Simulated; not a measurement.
# TiO (triplet): the correlation ladder, def2-TZVPP

How much of the correlation energy of TiO (triplet) does each wave-function method recover here?

Method: def2-TZVPP, core rule «outside noble gas», up to 10 orbitals frozen; program: unnamed code, Gaussian basis.

To be run: UHF; CCSD(T) on ROHF; CCSD(T) on UHF; CCSDT(Q) on ROHF; CCSDT(Q) on UHF.

10 further runs of the same task are left out: 6 for a known fault of the program, 4 set aside as unsound or not needed.

## 1. The geometry

The geometry is a PBE0/def2-TZVP stationary point (not a proven minimum) of the parent state, kept for this charge and spin.

2 atoms, charge 0, spin multiplicity 3.

Atoms are counted from 1 here; the program's logs count them from 0.

Bond lengths: Ti1–O2 1.581 Å.

In the tables R marks a restricted open-shell determinant and U an unrestricted one; energies count from the table's Hartree-Fock row.

## 2. UHF

The input, in.yaml:

```yaml
crystal:
  periodic: [false, false, false]
  atoms:
    - {symbol: Ti, position_ang: [0.000000, 0.000000, 0.000000]}
    - {symbol: O, position_ang: [0.000000, 0.000000, 1.581349]}
basis:
  gaussian: {orbitals: def2-TZVPP}
magnetization: {spin_polarized: true, initial_magnetization: 2}
hamiltonian: {xc: hf}
output: {orbitals: {seedname: orbitals}}
```

The run is started by

```console
> dft run in.yaml --threads 1 --pin off --events-out ev --progress --plain --max-ram 2816MiB --backend cpu
```

The log of the run:

```text
Functional definition: HF
  name "HF"
  cite "Fock, Z. Phys. 61, 126 (1930) doi:10.1007/BF01340294"
  parent pbe
  exchange = exact_x
  correlation = 0
789 factors; their error is unknown
mean field evaluation 1: about -25115.2270 eV, gradient 4.4e1 eV
mean field evaluation 2: about -25100.3929 eV, gradient 8.5e1 eV
mean field evaluation 4: about -25123.7251 eV, gradient 2.6e0 eV
mean field evaluation 8: about -25123.9092 eV, gradient 3.8e-1 eV
mean field evaluation 16: about -25124.4569 eV, gradient 2.6e-3 eV
mean field evaluation 32: about -25122.3560 eV, gradient 1.5e0 eV
mean field evaluation 64: about -25122.7117 eV, gradient 1.6e0 eV
mean field evaluation 96: about -25120.4445 eV, gradient 9.5e0 eV
mean field evaluation 128: about -25123.9155 eV, gradient 1.9e-1 eV
mean field evaluation 160: about -25124.2216 eV, gradient 3.1e0 eV
mean field evaluation 192: about -25122.0861 eV, gradient 5.7e0 eV
mean field -25124.45691391 eV, -923.3067616178 hartree, gradient 2.8e-5 eV, S^2 2.058731; 3 other end points of the search recorded, 0 dependent functions left out
reference -25124.45691391 eV, -923.3067616178 hartree; 16, 14 occupied and 79, 81 virtual orbitals, 789 factors
Total energy: -25124.45691391 eV, -923.3067616178 hartree
```

Run time: 6.5 s. Hardware: 1 thread of AMD EPYC 7R13, shared host; peak memory 0.27 GiB.

From the report: ⟨S²⟩ of the determinant 2.059 (pure triplet: 2.00).

## 3. CCSD(T) on ROHF

The input, in.yaml:

```yaml
crystal:
  periodic: [false, false, false]
  atoms:
    - {symbol: Ti, position_ang: [0.000000, 0.000000, 0.000000]}
    - {symbol: O, position_ang: [0.000000, 0.000000, 1.581349]}
basis:
  gaussian: {orbitals: def2-TZVPP}
magnetization: {spin_polarized: false, initial_magnetization: 2}
correlation: {method: ccsd_t, electrons: outside_noble_gas}
```

The run is started by

```console
> dft run in.yaml --threads 2 --pin off --events-out ev --progress --plain --max-ram 16896MiB --backend cuda --devices 0, --max-vram 18GiB
```

The log of the run:

```text
Functional definition: HF
  name "HF"
  cite "Fock, Z. Phys. 61, 126 (1930) doi:10.1007/BF01340294"
  parent pbe
  exchange = exact_x
  correlation = 0
647 factors; integrals over basis functions are off by at most 9.0e-4 eV
mean field evaluation 1: about -25115.2627 eV, gradient 6.3e1 eV
mean field evaluation 2: about -25115.2691 eV, gradient 6.3e1 eV
mean field evaluation 4: about -25123.9617 eV, gradient 1.1e1 eV
mean field evaluation 8: about -25124.3038 eV, gradient 8.1e-1 eV
mean field evaluation 16: about -25124.3122 eV, gradient 2.9e-6 eV
mean field evaluation 32: about -25120.0786 eV, gradient 4.0e0 eV
mean field evaluation 64: about -25124.3122 eV, gradient 9.4e-4 eV
mean field evaluation 96: about -25122.2857 eV, gradient 4.6e-1 eV
mean field evaluation 128: about -25117.6004 eV, gradient 5.8e0 eV
mean field evaluation 160: about -25115.0995 eV, gradient 6.5e1 eV
mean field evaluation 192: about -25121.6972 eV, gradient 7.6e-2 eV
mean field evaluation 224: about -25108.7165 eV, gradient 3.8e1 eV
mean field evaluation 256: about -25115.2645 eV, gradient 4.0e1 eV
mean field evaluation 288: about -25117.7027 eV, gradient 6.4e-1 eV
mean field evaluation 320: about -25118.1302 eV, gradient 5.4e0 eV
mean field evaluation 352: about -25122.2460 eV, gradient 1.3e0 eV
mean field evaluation 384: about -25121.6970 eV, gradient 2.2e-2 eV
mean field evaluation 416: about -25120.0126 eV, gradient 4.0e0 eV
mean field evaluation 448: about -25120.1203 eV, gradient 9.1e-2 eV
mean field evaluation 480: about -25120.1135 eV, gradient 1.6e-1 eV
mean field evaluation 512: about -25120.9809 eV, gradient 6.4e-2 eV
mean field evaluation 544: about -25120.9821 eV, gradient 4.0e-2 eV
mean field evaluation 576: about -25120.2882 eV, gradient 6.2e-1 eV
mean field evaluation 608: about -25120.3245 eV, gradient 2.0e1 eV
mean field evaluation 640: about -25119.9153 eV, gradient 3.0e-2 eV
mean field evaluation 672: about -25117.9982 eV, gradient 1.7e0 eV
mean field evaluation 704: about -25117.3772 eV, gradient 3.2e1 eV
mean field evaluation 736: about -25119.6573 eV, gradient 6.6e-3 eV
mean field evaluation 768: about -25118.0299 eV, gradient 5.1e-2 eV
mean field evaluation 800: about -25117.7440 eV, gradient 1.0e1 eV
mean field evaluation 832: about -25117.7053 eV, gradient 3.1e-1 eV
mean field evaluation 864: about -25122.3647 eV, gradient 5.2e0 eV
mean field evaluation 896: about -25124.2854 eV, gradient 3.2e0 eV
mean field evaluation 928: about -25122.6711 eV, gradient 7.0e-4 eV
mean field evaluation 960: about -25120.2892 eV, gradient 8.2e-2 eV
mean field evaluation 992: about -25120.9456 eV, gradient 2.4e0 eV
mean field evaluation 1024: about -25121.6970 eV, gradient 4.6e-4 eV
mean field -25124.31219824 eV, -923.3014434150 hartree, gradient 3.0e-6 eV, S^2 2.000000; 12 other end points of the search recorded, 0 dependent functions left out
mean field evaluation 1056: about -25119.8945 eV, gradient 7.3e0 eV
determinant -25124.31219824 eV, -923.3014434150 hartree, with singles and doubles -25133.36013629 eV, -923.6339490051 hartree
determinant -25122.67114279 eV, -923.2411357392 hartree, with singles and doubles -25131.83628305 eV, -923.5779484315 hartree
determinant -25122.45497720 eV, -923.2331918007 hartree, with singles and doubles -25131.67177637 eV, -923.5719029226 hartree
determinant -25122.30230395 eV, -923.2275811619 hartree, with singles and doubles -25131.44916059 eV, -923.5637219438 hartree
determinant -25122.27589217 eV, -923.2266105471 hartree, with singles and doubles -25131.44218002 eV, -923.5634654123 hartree
determinant -25121.69699776 eV, -923.2053365699 hartree, with singles and doubles -25130.78173539 eV, -923.5391945200 hartree
determinant -25121.52335121 eV, -923.1989551770 hartree, with singles and doubles -25130.73138367 eV, -923.5373441285 hartree
determinant -25120.98212040 eV, -923.1790653115 hartree, with singles and doubles -25128.99027225 eV, -923.4733594637 hartree
determinant -25120.98094915 eV, -923.1790222687 hartree, with singles and doubles -25128.98747240 eV, -923.4732565712 hartree
determinant -25120.77575388 eV, -923.1714814818 hartree, with singles and doubles -25130.08752943 eV, -923.5136829215 hartree
10 core orbitals not correlated: weight in the atoms' cores, before any rotation towards them, 0.971 or more for the frozen orbitals, at most 0.025 for the correlated occupied ones
reference -25124.31219824 eV, -923.3014434150 hartree; 6, 4 occupied and 79, 81 virtual orbitals, 647 factors
second order -9.56173242 eV of doubles, -0.01263223 eV of singles
cycle   1  -8.98404328 eV  change   -7.9e-1 eV  update   2.8e-2
cycle   2  -9.04385412 eV  change   -6.0e-2 eV  update   1.1e-2
cycle   3  -9.03132494 eV  change    1.3e-2 eV  update   7.9e-3
cycle   4  -9.03998428 eV  change   -8.7e-3 eV  update   3.8e-3
cycle   5  -9.04002575 eV  change   -4.1e-5 eV  update   2.0e-3
cycle   6  -9.04161349 eV  change   -1.6e-3 eV  update   8.4e-4
cycle   7  -9.04126967 eV  change    3.4e-4 eV  update   4.1e-4
cycle   8  -9.04139929 eV  change   -1.3e-4 eV  update   1.7e-4
cycle   9  -9.04140319 eV  change   -3.9e-6 eV  update   7.0e-5
cycle  10  -9.04135920 eV  change    4.4e-5 eV  update   3.2e-5
cycle  11  -9.04136674 eV  change   -7.5e-6 eV  update   1.4e-5
cycle  12  -9.04137976 eV  change   -1.3e-5 eV  update   8.7e-6
cycle  13  -9.04137090 eV  change    8.9e-6 eV  update   4.9e-6
perturbative correction -0.74047397 eV, -0.0272119164 hartree
Total energy: -25134.09404311 eV, -923.6609195834 hartree
```

Run time: 6 s. Hardware: 1 × H100 (card shared with other runs) with 2 threads of AMD EPYC 7R13, shared host; peak host memory 0.84 GiB.

From the report: correlation -9.7818 eV; T1 0.046; largest double amplitude 0.04.

## 4. CCSD(T) on UHF

in.yaml, as its differences from that of step 3:

```diff
@@ -7,3 +7,3 @@
   gaussian: {orbitals: def2-TZVPP}
-magnetization: {spin_polarized: false, initial_magnetization: 2}
+magnetization: {spin_polarized: true, initial_magnetization: 2}
 correlation: {method: ccsd_t, electrons: outside_noble_gas}
```

Same command.

The log of the run:

```text
Functional definition: HF
  name "HF"
  cite "Fock, Z. Phys. 61, 126 (1930) doi:10.1007/BF01340294"
  parent pbe
  exchange = exact_x
  correlation = 0
647 factors; integrals over basis functions are off by at most 9.0e-4 eV
mean field evaluation 1: about -25115.7607 eV, gradient 4.4e1 eV
mean field evaluation 2: about -25115.7673 eV, gradient 4.4e1 eV
mean field evaluation 4: about -25124.0552 eV, gradient 5.0e0 eV
mean field evaluation 8: about -25124.4374 eV, gradient 5.9e-1 eV
mean field evaluation 16: about -25124.4572 eV, gradient 4.7e-6 eV
mean field evaluation 32: about -25124.4478 eV, gradient 4.0e-1 eV
mean field evaluation 64: about -25124.4572 eV, gradient 2.3e-3 eV
mean field evaluation 96: about -25120.8130 eV, gradient 7.7e0 eV
mean field evaluation 128: about -25120.9379 eV, gradient 3.0e1 eV
mean field evaluation 160: about -25122.4381 eV, gradient 1.9e-2 eV
mean field evaluation 192: about -25120.9382 eV, gradient 3.6e-1 eV
mean field evaluation 224: about -25121.6751 eV, gradient 6.8e-1 eV
mean field evaluation 256: about -25121.6799 eV, gradient 2.4e0 eV
mean field evaluation 288: about -25121.6769 eV, gradient 2.6e0 eV
mean field evaluation 320: about -25121.6274 eV, gradient 6.1e-2 eV
mean field evaluation 352: about -25121.0670 eV, gradient 2.0e-1 eV
mean field evaluation 384: about -25122.4650 eV, gradient 6.3e-3 eV
mean field evaluation 416: about -25121.8437 eV, gradient 5.7e-4 eV
mean field evaluation 448: about -25118.0397 eV, gradient 6.3e0 eV
mean field evaluation 480: about -25121.5104 eV, gradient 2.9e-2 eV
mean field evaluation 512: about -25121.6730 eV, gradient 7.8e-4 eV
mean field evaluation 544: about -25121.8314 eV, gradient 1.4e-1 eV
mean field -25124.45724025 eV, -923.3067736105 hartree, gradient 2.7e-6 eV, S^2 2.058731; 12 other end points of the search recorded, 0 dependent functions left out
determinant -25124.45724025 eV, -923.3067736105 hartree, with singles and doubles -25133.41201809 eV, -923.6358556263 hartree
determinant -25122.78805409 eV, -923.2454321504 hartree, with singles and doubles -25131.87189385 eV, -923.5792571044 hartree
determinant -25122.57700402 eV, -923.2376762033 hartree, with singles and doubles -25131.70831720 eV, -923.5732457735 hartree
determinant -25122.46499389 eV, -923.2335599072 hartree, with singles and doubles -25131.50581221 eV, -923.5658038523 hartree
determinant -25122.43812890 eV, -923.2325726369 hartree, with singles and doubles -25131.49803799 eV, -923.5655181549 hartree
determinant -25121.84373945 eV, -923.2107292274 hartree, with singles and doubles -25130.84014198 eV, -923.5413409223 hartree
determinant -25121.67300714 eV, -923.2044549309 hartree, with singles and doubles -25128.72844812 eV, -923.4637376047 hartree
determinant -25121.62773945 eV, -923.2027913739 hartree, with singles and doubles -25130.75787746 eV, -923.5383177572 hartree
determinant -25121.51048266 eV, -923.1984822663 hartree, with singles and doubles -25128.62702904 eV, -923.4600105219 hartree
determinant -25121.02283878 eV, -923.1805616844 hartree, with singles and doubles -25128.30817242 eV, -923.4482927572 hartree
10 core orbitals not correlated: weight in the atoms' cores, before any rotation towards them, 0.967 or more for the frozen orbitals, at most 0.028 for the correlated occupied ones
reference -25124.45724025 eV, -923.3067736105 hartree; 6, 4 occupied and 79, 81 virtual orbitals, 647 factors
second order -9.42727634 eV of doubles, -0.00000000 eV of singles
cycle   1  -8.89957756 eV  change   -8.0e-1 eV  update   2.9e-2
cycle   2  -8.95868820 eV  change   -5.9e-2 eV  update   1.1e-2
cycle   3  -8.94868188 eV  change    1.0e-2 eV  update   8.2e-3
cycle   4  -8.95840801 eV  change   -9.7e-3 eV  update   3.9e-3
cycle   5  -8.95927987 eV  change   -8.7e-4 eV  update   2.1e-3
cycle   6  -8.96168459 eV  change   -2.4e-3 eV  update   8.7e-4
cycle   7  -8.96149542 eV  change    1.9e-4 eV  update   3.9e-4
cycle   8  -8.96173730 eV  change   -2.4e-4 eV  update   1.6e-4
cycle   9  -8.96173153 eV  change    5.8e-6 eV  update   7.4e-5
cycle  10  -8.96169151 eV  change    4.0e-5 eV  update   3.5e-5
cycle  11  -8.96170480 eV  change   -1.3e-5 eV  update   2.0e-5
cycle  12  -8.96171740 eV  change   -1.3e-5 eV  update   1.3e-5
cycle  13  -8.96170548 eV  change    1.2e-5 eV  update   8.7e-6
perturbative correction -0.71468499 eV, -0.0262641890 hartree
Total energy: -25134.13363072 eV, -923.6623744013 hartree
```

Run time: 7.5 s. Hardware: 1 × H100 (card shared with other runs) with 2 threads of AMD EPYC 7R13, shared host; peak host memory 0.83 GiB.

From the report: ⟨S²⟩ of the determinant 2.059 (pure triplet: 2.00); correlation -9.6764 eV; T1 0.044; largest double amplitude 0.04.

## 5. CCSDT(Q) on ROHF

The input, in.yaml:

```yaml
crystal:
  periodic: [false, false, false]
  atoms:
    - {symbol: Ti, position_ang: [0.000000, 0.000000, 0.000000]}
    - {symbol: O, position_ang: [0.000000, 0.000000, 1.581349]}
basis:
  gaussian: {orbitals: def2-TZVPP}
magnetization: {spin_polarized: false, initial_magnetization: 2}
correlation: {method: ccsdt_q, electrons: outside_noble_gas}
```

The command is unchanged.

The log of the run:

```text
Functional definition: HF
  name "HF"
  cite "Fock, Z. Phys. 61, 126 (1930) doi:10.1007/BF01340294"
  parent pbe
  exchange = exact_x
  correlation = 0
1182 factors; integrals over basis functions are off by at most 2.1e-7 eV
mean field evaluation 1: about -25115.2645 eV, gradient 6.3e1 eV
mean field evaluation 2: about -25115.2702 eV, gradient 6.3e1 eV
mean field evaluation 4: about -25123.9601 eV, gradient 1.1e1 eV
mean field evaluation 8: about -25124.3098 eV, gradient 3.9e-1 eV
mean field evaluation 16: about -25114.7154 eV, gradient 5.1e1 eV
mean field evaluation 32: about -25120.1143 eV, gradient 6.3e-1 eV
mean field evaluation 64: about -25124.3122 eV, gradient 2.9e-6 eV
mean field evaluation 96: about -25124.3053 eV, gradient 7.4e-1 eV
mean field evaluation 128: about -25124.2727 eV, gradient 3.4e0 eV
mean field evaluation 160: about -25122.2703 eV, gradient 4.7e-1 eV
mean field evaluation 192: about -25121.6971 eV, gradient 1.0e-1 eV
mean field evaluation 224: about -25122.1259 eV, gradient 9.0e0 eV
mean field evaluation 256: about -25117.8606 eV, gradient 7.1e-3 eV
mean field evaluation 288: about -25116.5920 eV, gradient 1.0e1 eV
mean field evaluation 320: about -25121.5234 eV, gradient 2.2e-4 eV
mean field evaluation 352: about -25118.0030 eV, gradient 8.2e-4 eV
mean field evaluation 384: about -25122.0445 eV, gradient 3.7e0 eV
mean field evaluation 416: about -25122.4550 eV, gradient 9.5e-3 eV
mean field evaluation 448: about -25120.1212 eV, gradient 7.6e-4 eV
mean field evaluation 480: about -25120.1145 eV, gradient 4.9e-3 eV
mean field evaluation 512: about -25120.9810 eV, gradient 4.7e-4 eV
mean field evaluation 544: about -25120.9821 eV, gradient 6.0e-4 eV
mean field evaluation 576: about -25120.2893 eV, gradient 1.1e-2 eV
mean field evaluation 608: about -25120.6865 eV, gradient 1.1e-2 eV
mean field evaluation 640: about -25119.9148 eV, gradient 8.8e-2 eV
mean field evaluation 672: about -25117.9824 eV, gradient 1.6e0 eV
mean field evaluation 704: about -25118.0030 eV, gradient 8.0e-2 eV
mean field evaluation 736: about -25119.6162 eV, gradient 1.7e0 eV
mean field evaluation 768: about -25117.9676 eV, gradient 1.1e0 eV
mean field evaluation 800: about -25118.0293 eV, gradient 3.8e-1 eV
mean field evaluation 832: about -25117.7105 eV, gradient 1.8e0 eV
mean field evaluation 864: about -25118.8920 eV, gradient 6.5e0 eV
mean field evaluation 896: about -25121.5234 eV, gradient 2.3e-2 eV
mean field evaluation 928: about -25122.6710 eV, gradient 5.4e-2 eV
mean field evaluation 960: about -25120.1145 eV, gradient 1.8e-2 eV
mean field evaluation 992: about -25122.6586 eV, gradient 1.2e-1 eV
mean field -25124.31220579 eV, -923.3014436925 hartree, gradient 2.3e-6 eV, S^2 2.000000; 12 other end points of the search recorded, 0 dependent functions left out
mean field evaluation 1024: about -25124.4572 eV, gradient 1.5e-3 eV
mean field evaluation 1056: about -25121.3673 eV, gradient 2.0e0 eV
determinant -25124.31220579 eV, -923.3014436925 hartree, with singles and doubles -25133.36015271 eV, -923.6339496088 hartree
determinant -25122.67115051 eV, -923.2411360231 hartree, with singles and doubles -25131.83629736 eV, -923.5779489576 hartree
determinant -25122.45498931 eV, -923.2331922456 hartree, with singles and doubles -25131.67179049 eV, -923.5719034415 hartree
determinant -25122.30231154 eV, -923.2275814411 hartree, with singles and doubles -25131.44917462 eV, -923.5637224593 hartree
determinant -25122.27589958 eV, -923.2266108193 hartree, with singles and doubles -25131.44219590 eV, -923.5634659959 hartree
determinant -25121.69700683 eV, -923.2053369031 hartree, with singles and doubles -25130.78175304 eV, -923.5391951686 hartree
determinant -25121.52335970 eV, -923.1989554888 hartree, with singles and doubles -25130.73139988 eV, -923.5373447239 hartree
determinant -25120.98212687 eV, -923.1790655491 hartree, with singles and doubles -25128.99028932 eV, -923.4733600910 hartree
determinant -25120.98095561 eV, -923.1790225061 hartree, with singles and doubles -25128.98749293 eV, -923.4732573256 hartree
determinant -25120.77576252 eV, -923.1714817991 hartree, with singles and doubles -25130.08753848 eV, -923.5136832538 hartree
10 core orbitals not correlated: weight in the atoms' cores, before any rotation towards them, 0.971 or more for the frozen orbitals, at most 0.025 for the correlated occupied ones
reference -25124.31220579 eV, -923.3014436925 hartree; 6, 4 occupied and 79, 81 virtual orbitals, 1182 factors
second order -9.56174293 eV of doubles, -0.01263222 eV of singles
cycle   1  -8.16546149 eV  change     1.4e0 eV  update   2.3e-1
cycle   2  -9.21452015 eV  change    -1.0e0 eV  update   2.6e-1
cycle   3  -9.63877559 eV  change   -4.2e-1 eV  update   5.0e-2
cycle   4  -9.83780870 eV  change   -2.0e-1 eV  update   2.8e-2
cycle   5  -9.77914349 eV  change    5.9e-2 eV  update   1.5e-2
cycle   6  -9.73386202 eV  change    4.5e-2 eV  update   7.4e-3
cycle   7  -9.74797030 eV  change   -1.4e-2 eV  update   4.1e-3
cycle   8  -9.76451063 eV  change   -1.7e-2 eV  update   2.2e-3
cycle   9  -9.76017489 eV  change    4.3e-3 eV  update   1.1e-3
cycle  10  -9.76115509 eV  change   -9.8e-4 eV  update   7.2e-4
cycle  11  -9.75962179 eV  change    1.5e-3 eV  update   4.8e-4
cycle  12  -9.75981143 eV  change   -1.9e-4 eV  update   2.7e-4
cycle  13  -9.75992958 eV  change   -1.2e-4 eV  update   1.9e-4
cycle  14  -9.75981667 eV  change    1.1e-4 eV  update   9.7e-5
cycle  15  -9.75991351 eV  change   -9.7e-5 eV  update   6.9e-5
cycle  16  -9.75990442 eV  change    9.1e-6 eV  update   3.0e-5
cycle  17  -9.75988260 eV  change    2.2e-5 eV  update   1.6e-5
cycle  18  -9.75988310 eV  change   -5.0e-7 eV  update   1.0e-5
cycle  19  -9.75989360 eV  change   -1.1e-5 eV  update   5.7e-6
cycle  20  -9.75989273 eV  change    8.6e-7 eV  update   3.1e-6
cycle  21  -9.75989093 eV  change    1.8e-6 eV  update   2.2e-6
cycle  22  -9.75989240 eV  change   -1.5e-6 eV  update   1.3e-6
cycle  23  -9.75989152 eV  change    8.7e-7 eV  update   9.5e-7
cycle  24  -9.75989018 eV  change    1.3e-6 eV  update   5.7e-7
cycle  25  -9.75988975 eV  change    4.2e-7 eV  update   3.7e-7
perturbative correction 0.03032560 eV, 0.0011144452 hartree
Total energy: -25134.04176995 eV, -923.6589985803 hartree
```

Run time: 19 s. Hardware: 1 × H100 (card shared with other runs) with 2 threads of AMD EPYC 7R13, shared host; peak host memory 1.1 GiB.

From the report: correlation -9.7296 eV; T1 0.048; largest double amplitude 0.05.

[end of part 1 of 2]
